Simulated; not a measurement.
# MnRh: structure and electronic properties, part 2 of 2

The task, for MnRh: find the equilibrium cell and compute bands, density of states and charges.

DFT r2SCAN, scalar-relativistic, plane waves, PAW.

### Step 6. Static run: bands, density of states and charges

Contents of input.yaml:

```yaml
crystal:
  lattice:
    - [3.0227277219, 0.0, 0.0]
    - [0.0, 3.0227277219, 0.0]
    - [0.0, 0.0, 3.0239919867]
  atoms:
    - { symbol: Mn, position: [0.0, 0.0, 0.0], spin: 4.07 }
    - { symbol: Rh, position: [0.5, 0.5, 0.5], spin: 0.51 }
basis:
  ecutwfc: 500
kpoints:
  mp_grid: { grid: [16, 16, 12] }
  band_path:
    path:
      - [[0.0, 0.0, 0.0], [0.0, 0.5, 0.0], [0.5, 0.5, 0.0], [0.0, 0.0, 0.0], [0.0, 0.0, 0.5], [0.0, 0.5, 0.5], [0.5, 0.5, 0.5], [0.0, 0.0, 0.5]]
      - [[0.0, 0.5, 0.0], [0.0, 0.5, 0.5]]
      - [[0.5, 0.5, 0.0], [0.5, 0.5, 0.5]]
    npoints: 14
hamiltonian:
  xc: r2scan
scf:
  occupations: { method: gaussian, width: 0.1 }
  n_extra_bands: 6
output:
  forces: true
  stress: true
  eigenvalues: true
  populations: true
  dos: { projected: true, de: 0.02, nscf_kmesh: { grid: [24, 24, 18] } }
  bader: true
  write_density: true
  write_potential: true
  elf: true
  volumetric_format: npy
magnetization:
  spin_polarized: true
checkpoint:
  read: start.run
  write: ck
  compress: false
  write_wavefunctions: false
  write_every: 100000
```

Run with:

```console
> dft run input.yaml --threads 1 --pin off --max-ram 2560MiB --backend cpu --events-out ev --progress --plain --runs-dir out
```

Log, shortened:

```text
Warning: the band count 22 (scf.n_extra_bands) hosts the net moment |M| = 4.5800 μB (N_el = 32) but caps the reachable moment at 2·n_bands − N_el = 12.0000 μB, below the 23 bands that the automatic rule leaves for it — a moment growing past the seed, or the majority channel's smearing [...]
Warning: checkpoint.read: spin seed differs: saved 1fa1135b6eb6…, current c89ad495670a…; the loaded state replaces the seed-built initial guess (but the starting_ns of a DFT+U solve that opens without the state's occupation matrices), so the run may converge into the producing seed's [...]
Warning: RAYON_NUM_THREADS=1 ignored (pool sized by the plan → 1); use --threads N
scf.n_extra_bands = 6 over 16 filled bands (N_el = 32.0): the run solves 22 bands
[...]
Pseudopotentials: kind: paw
Pseudopotential: Mn, paw, valence charge 15, recommended cutoff 500 eV (meta_gga), Mn.paw
Pseudopotential: Rh, paw, valence charge 17, recommended cutoff 500 eV (meta_gga), Rh.paw
Functional definition: r2SCAN
[...]
Crystal: 2 atoms, lattice volume = 27.630 Å³
Basis set: ecut = 500 eV, 739 PW (Γ), exchange–correlation on 96×96×96 points (64 copies of the dense FFT grid, shifted against one another)
[...]
SCF converged after 2 iterations
Magnetization: 4.1626 μB (18.0813 up, 13.9187 down)
Absolute magnetization: 4.3836 μB (∫|ρ↑−ρ↓|, with the PAW one-centre terms)
Spin contamination: 0.2119 ħ² per cell (⟨S²⟩ above its minimum at these occupations)
Per-site moments (μB) at R_I (Å): [(3.701978429621818, 1.079976153537267), (0.4591954436476085, 1.079976153537267)]
Free energy (F): -10320.117830 eV
[...]
E sigma→0 (E₀):  -10320.113999 eV
Entropy (-TS):   -0.007662 eV (-3.831 meV/atom)
Fermi energy:    18.546942 eV
[...]
--- Forces (eV/Å), atoms counted from 1 ---
  atom   1  Mn     0.00000000     0.00000000     0.00000000
  atom   2  Rh     0.00000000     0.00000000     0.00000000
[...]
--- Stress (GPa, compression-positive) ---
        0.031011       0.000000       0.000000
        0.000000       0.031011       0.000000
        0.000000       0.000000      -0.029115
  P = ⅓ Tr σ = 0.0110 GPa (0.110 kbar)
--- Band table (eV; the first three rows and the last of 630) ---
[... band rows left out ...]
[...]
--- Löwdin populations: 2 sites ---
  site symbol       q [e]    m [muB]
     0     Mn     14.4079     3.8545
     1     Rh     17.2917     0.3832
  spilling = 0.009389 (of n_electrons = 32.000000)
--- Bader charges: 2 sites ---
  site symbol  charge [e]  shift [e]    m [muB]
     0     Mn      0.8131     0.0016     3.7750
     1     Rh     -0.8131     0.0016     0.3876
  estimated error of the sums over rays = 3.4e-4 e
```

Wall time 2.1 min (1 thread of Arm Neoverse V1, shared host); peak memory 0.86 GiB.

start.run is the saved state of the run that this one goes on from.

By site:

| atom | moment in the atom's sphere (μB) | Löwdin electrons | Bader charge (e) | Bader volume (Å³) |
| --- | --- | --- | --- | --- |
| Mn1 | 3.70 | 14.41 | +0.81 | 10.3 |
| Rh2 | 0.46 | 17.29 | -0.81 | 17.3 |

The Löwdin counts miss 0.30 of the 32 electrons, which the atomic orbitals do not span, so they are no charges.

bands.tsv at the labelled points (eV, zero at the Fermi level; the bands nearest the Fermi level):

```
point  band 13 dn  band 14 dn  band 17 up  band 18 up  band 19 up  band 15 dn  band 16 dn  band 20 up
    Γ       -1.30       -1.30        0.28        0.29        0.29        2.63        2.63        9.25
    X       -1.96       -0.69       -1.90       -0.84       -0.43        0.79        1.71        1.17
    M        0.85        0.85        0.52        0.52        0.80        0.88        1.66        0.80
    Γ       -1.30       -1.30        0.28        0.29        0.29        2.63        2.63        9.25
    Z       -1.96       -0.68       -1.91       -0.84       -0.44        0.79        1.72        1.17
    R        0.85        0.85        0.52        0.52        0.79        0.88        1.65        0.80
    A       -0.34       -0.34       -0.26       -0.26        8.39        0.96        0.96        8.54
    Z       -1.96       -0.68       -1.91       -0.84       -0.44        0.79        1.72        1.17
    X       -1.96       -0.69       -1.90       -0.84       -0.43        0.79        1.71        1.17
    R        0.85        0.85        0.52        0.52        0.79        0.88        1.65        0.80
    M        0.85        0.85        0.52        0.52        0.80        0.88        1.66        0.80
    A       -0.34       -0.34       -0.26       -0.26        8.39        0.96        0.96        8.54
```

States per cell in windows of 1 eV, from dos.tsv and pdos.tsv (zero at the Fermi level):

| from | to | total | Mn 4s | Mn 3d | Rh 5s | Rh 4d |
| --- | --- | --- | --- | --- | --- | --- |
| -8 | -7 | 0.09 | 0.04 | 0.00 | 0.05 | 0.00 |
| -7 | -6 | 0.22 | 0.09 | 0.00 | 0.11 | 0.01 |
| -6 | -5 | 0.95 | 0.18 | 0.23 | 0.20 | 0.33 |
| -5 | -4 | 2.39 | 0.19 | 0.77 | 0.18 | 1.22 |
| -4 | -3 | 3.41 | 0.08 | 1.33 | 0.11 | 1.83 |
| -3 | -2 | 2.85 | 0.05 | 1.08 | 0.08 | 1.58 |
| -2 | -1 | 4.12 | 0.08 | 1.53 | 0.07 | 2.36 |
| -1 | 0 | 1.97 | 0.12 | 0.60 | 0.05 | 1.09 |
| 0 | 1 | 0.68 | 0.05 | 0.22 | 0.03 | 0.33 |
| 1 | 2 | 1.52 | 0.05 | 0.80 | 0.10 | 0.47 |
| 2 | 3 | 2.32 | 0.06 | 1.58 | 0.13 | 0.38 |
| 3 | 4 | 1.65 | 0.05 | 1.21 | 0.08 | 0.19 |
| 4 | 5 | 0.65 | 0.10 | 0.27 | 0.07 | 0.05 |
| 5 | 6 | 0.49 | 0.07 | 0.12 | 0.06 | 0.03 |

A further 16 or so states lie below the table's range.

Density in a lattice plane of the grid's cell (edges 3.02 and 3.02 Å, at 0.000 of the third edge), which holds Mn.

Values in e/Å³, 12 rows by 12 columns:
```
19.77 13.73  5.22  1.04  0.34  0.21  0.19  0.21  0.34  1.04  5.22 13.73
 7.43  5.21  2.10  0.57  0.28  0.21  0.20  0.21  0.28  0.57  2.10  5.21
 1.36  1.04  0.57  0.32  0.25  0.22  0.22  0.22  0.25  0.32  0.57  1.04
 0.37  0.34  0.28  0.25  0.24  0.23  0.24  0.23  0.24  0.25  0.28  0.34
 0.21  0.21  0.21  0.22  0.23  0.25  0.26  0.25  0.23  0.22  0.21  0.21
 0.18  0.19  0.20  0.22  0.24  0.26  0.26  0.26  0.24  0.22  0.20  0.19
 0.21  0.21  0.21  0.22  0.23  0.25  0.26  0.25  0.23  0.22  0.21  0.21
 0.37  0.34  0.28  0.25  0.24  0.23  0.24  0.23  0.24  0.25  0.28  0.34
 1.36  1.04  0.57  0.32  0.25  0.22  0.22  0.22  0.25  0.32  0.57  1.04
 7.43  5.21  2.10  0.57  0.28  0.21  0.20  0.21  0.28  0.57  2.10  5.21
19.77 13.73  5.22  1.04  0.34  0.21  0.19  0.21  0.34  1.04  5.22 13.73
28.50 19.78  7.44  1.37  0.38  0.21  0.18  0.21  0.38  1.37  7.44 19.78
```
Columns run along the first of these edges and rows up along the second, over one cell in 12 and 12 even steps from the bottom left corner. Atoms in the plane (fractional): Mn at (0.00, 0.00).

ELF in the same plane.

Values, 12 rows by 12 columns:
```
0.84 0.77 0.57 0.27 0.14 0.20 0.26 0.20 0.14 0.27 0.57 0.77
0.65 0.57 0.37 0.18 0.17 0.26 0.31 0.26 0.17 0.18 0.37 0.57
0.33 0.27 0.18 0.15 0.24 0.32 0.35 0.32 0.24 0.15 0.18 0.27
0.14 0.14 0.17 0.24 0.32 0.34 0.34 0.34 0.32 0.24 0.17 0.14
0.17 0.20 0.26 0.32 0.34 0.33 0.33 0.33 0.34 0.32 0.26 0.20
0.23 0.26 0.31 0.35 0.34 0.33 0.32 0.33 0.34 0.35 0.31 0.26
0.17 0.20 0.26 0.32 0.34 0.33 0.33 0.33 0.34 0.32 0.26 0.20
0.14 0.14 0.17 0.24 0.32 0.34 0.34 0.34 0.32 0.24 0.17 0.14
0.33 0.27 0.18 0.15 0.24 0.32 0.35 0.32 0.24 0.15 0.18 0.27
0.65 0.57 0.37 0.18 0.17 0.26 0.31 0.26 0.17 0.18 0.37 0.57
0.84 0.77 0.57 0.27 0.14 0.20 0.26 0.20 0.14 0.27 0.57 0.77
0.90 0.84 0.65 0.33 0.14 0.17 0.23 0.17 0.14 0.33 0.65 0.84
```
Columns run along the first of these edges and rows up along the second, over one cell in 12 and 12 even steps from the bottom left corner. Atoms in the plane (fractional): Mn at (0.00, 0.00).

Both are smooth fields of the valence electrons: close to the nuclei they are not physical.

Spin density (up less down) in a lattice plane of the grid's cell (edges 3.02 and 3.02 Å, at 0.000 of the third edge), which holds Mn.

Values in e/Å³, 12 rows by 12 columns:
```
 5.38  3.62  1.42  0.38  0.12  0.03  0.01  0.03  0.12  0.38  1.42  3.62
 2.10  1.42  0.60  0.20  0.07  0.01  0.00  0.01  0.07  0.20  0.60  1.42
 0.51  0.38  0.20  0.08  0.02 -0.01 -0.02 -0.01  0.02  0.08  0.20  0.38
 0.15  0.12  0.07  0.02 -0.01 -0.02 -0.02 -0.02 -0.01  0.02  0.07  0.12
 0.04  0.03  0.01 -0.01 -0.02 -0.03 -0.03 -0.03 -0.02 -0.01  0.01  0.03
 0.01  0.01  0.00 -0.02 -0.02 -0.03 -0.03 -0.03 -0.02 -0.02  0.00  0.01
 0.04  0.03  0.01 -0.01 -0.02 -0.03 -0.03 -0.03 -0.02 -0.01  0.01  0.03
 0.15  0.12  0.07  0.02 -0.01 -0.02 -0.02 -0.02 -0.01  0.02  0.07  0.12
 0.51  0.38  0.20  0.08  0.02 -0.01 -0.02 -0.01  0.02  0.08  0.20  0.38
 2.10  1.42  0.60  0.20  0.07  0.01  0.00  0.01  0.07  0.20  0.60  1.42
 5.38  3.62  1.42  0.38  0.12  0.03  0.01  0.03  0.12  0.38  1.42  3.62
 7.92  5.39  2.11  0.52  0.15  0.04  0.01  0.04  0.15  0.52  2.11  5.39
```
Columns run along the first of these edges and rows up along the second, over one cell in 12 and 12 even steps from the bottom left corner. Atoms in the plane (fractional): Mn at (0.00, 0.00).

### Step 7. Variant: dispersion d4

Contents of input.yaml:

```yaml
crystal:
  lattice:
    - [3.0227277219, 0.0, 0.0]
    - [0.0, 3.0227277219, 0.0]
    - [0.0, 0.0, 3.0239919867]
  atoms:
    - { symbol: Mn, position: [0.0, 0.0, 0.0], spin: 4.07 }
    - { symbol: Rh, position: [0.5, 0.5, 0.5], spin: 0.51 }
basis:
  ecutwfc: 500
kpoints:
  mp_grid: { grid: [16, 16, 12] }
hamiltonian:
  xc: r2scan
  dispersion: d4
scf:
  occupations: { method: gaussian, width: 0.1 }
output:
  forces: true
  eigenvalues: true
  stress: true
magnetization:
  spin_polarized: true
```

Run with:

```console
> dft run input.yaml --threads 1 --pin off --max-ram 2560MiB --backend cpu --events-out ev --progress --plain --runs-dir out
```

Log, shortened:

```text
Warning: RAYON_NUM_THREADS=1 ignored (pool sized by the plan → 1); use --threads N
[...]
Pseudopotentials: kind: paw
Pseudopotential: Mn, paw, valence charge 15, recommended cutoff 500 eV (meta_gga), Mn.paw
Pseudopotential: Rh, paw, valence charge 17, recommended cutoff 500 eV (meta_gga), Rh.paw
Functional definition: r2SCAN
[...]
Crystal: 2 atoms, lattice volume = 27.630 Å³
Basis set: ecut = 500 eV, 739 PW (Γ), exchange–correlation on 96×96×96 points (64 copies of the dense FFT grid, shifted against one another)
Bands: 23, of which v1, the nominal top of the filled ones, is band 16 counted from 1 (15 counted from 0)
Symmetry: 16 space group operations
Space group: P4/mmm (ITA 123), of the structure as read, at distance tolerance 3.0e-5 Å
Magnetic group: BNS 123.339 (UNI 999), of the structure as read, at distance tolerance 3.0e-5 Å
k-points: 315 of 3072
[...]
Starting moments: Σ|m| = 4.58 μB on 2 of 2 sites
[...]
SCF converged after 13 iterations
Magnetization: 4.1626 μB (18.0813 up, 13.9187 down)
Absolute magnetization: 4.3836 μB (∫|ρ↑−ρ↓|, with the PAW one-centre terms)
Spin contamination: 0.2119 ħ² per cell (⟨S²⟩ above its minimum at these occupations)
Per-site moments (μB) at R_I (Å): [(3.7019765977960266, 1.079976153537267), (0.4591961292633612, 1.079976153537267)]
Free energy (F): -10320.484590 eV
[...]
E sigma→0 (E₀):  -10320.480759 eV
Entropy (-TS):   -0.007662 eV (-3.831 meV/atom)
Fermi energy:    18.546904 eV
[...]
--- Forces (eV/Å), atoms counted from 1 ---
  atom   1  Mn    -0.00000000     0.00000000     0.00000000
  atom   2  Rh     0.00000000     0.00000000     0.00000000
[...]
--- Stress (GPa, compression-positive) ---
       -1.744482       0.000000       0.000000
        0.000000      -1.744482       0.000000
        0.000000       0.000000      -1.804555
  P = ⅓ Tr σ = -1.7645 GPa (-17.645 kbar)
--- Band table (eV; the first three rows and the last of 630) ---
[... band rows left out ...]
[...]
```

It took 77 s on 1 thread of Arm Neoverse V1, shared host; peak memory 0.7 GiB.

| run | ending | energy change | pressure (GPa) | gap (eV) | abs. moment (μB) | force (eV/Å) | cycles | time |
| --- | --- | --- | --- | --- | --- | --- | --- | --- |
| step 6 | converged | 0 | 0.0 | 0.00 | 4.38 | 0.00 | - | 2.1 min |
| variant | converged | -183.4 meV/atom (offset of the dispersion model) | -1.8 | 0.00 | 4.38 | 0.00 | 13 | 77 s |

Changing the dispersion term moves the energy by -183.4 meV/atom, and the pressure goes from 0.0 to -1.8 GPa. The dispersion term adds attraction between atoms and pulls the pressure down.

### Step 8. Summary of results

The summary covers parts 1 to 2. Changes of volume or cell count from the first structure of part 1.

| quantity | value |
| --- | --- |
| relaxed cell | a = 3.023 Å, b = 3.023 Å, c = 3.023 Å, α = 90.00°, β = 90.00°, γ = 90.00° |
| space group (0.01 Å) | Pm-3m (No. 221) |
| volume | 13.81 Å³/atom |
| formation energy (elements from runs with the same settings, not shown) | -0.47 eV/atom |
| total moment | 4.16 μB/cell |
| gap | none (metal) |
| states at the Fermi level | 1.58 per eV per cell |
| Bader charges | Mn +0.81, Rh -0.81 e |
| step 4, run with occupations.method fixed, width left out (against step 3) | refused |
| step 7, run with dispersion d4 (against step 6) | -183.4 meV/atom; the pressure goes from 0.0 to -1.8 GPa |

**Reading.** The cell grew by 0.5 % in volume on relaxing. The shape changed too: the edges of the input's cell moved by +8.8, +8.8, -15.1 %. Bands cross the Fermi level: a metal at this level of theory. Of the projected weight within 0.25 eV of the Fermi level, the largest part is Rh 4d (56 %) and Mn 3d (36 %). Charge transfer between the atoms is moderate (Bader charges up to 0.8 e). The magnetic state reached may not be the lowest one.
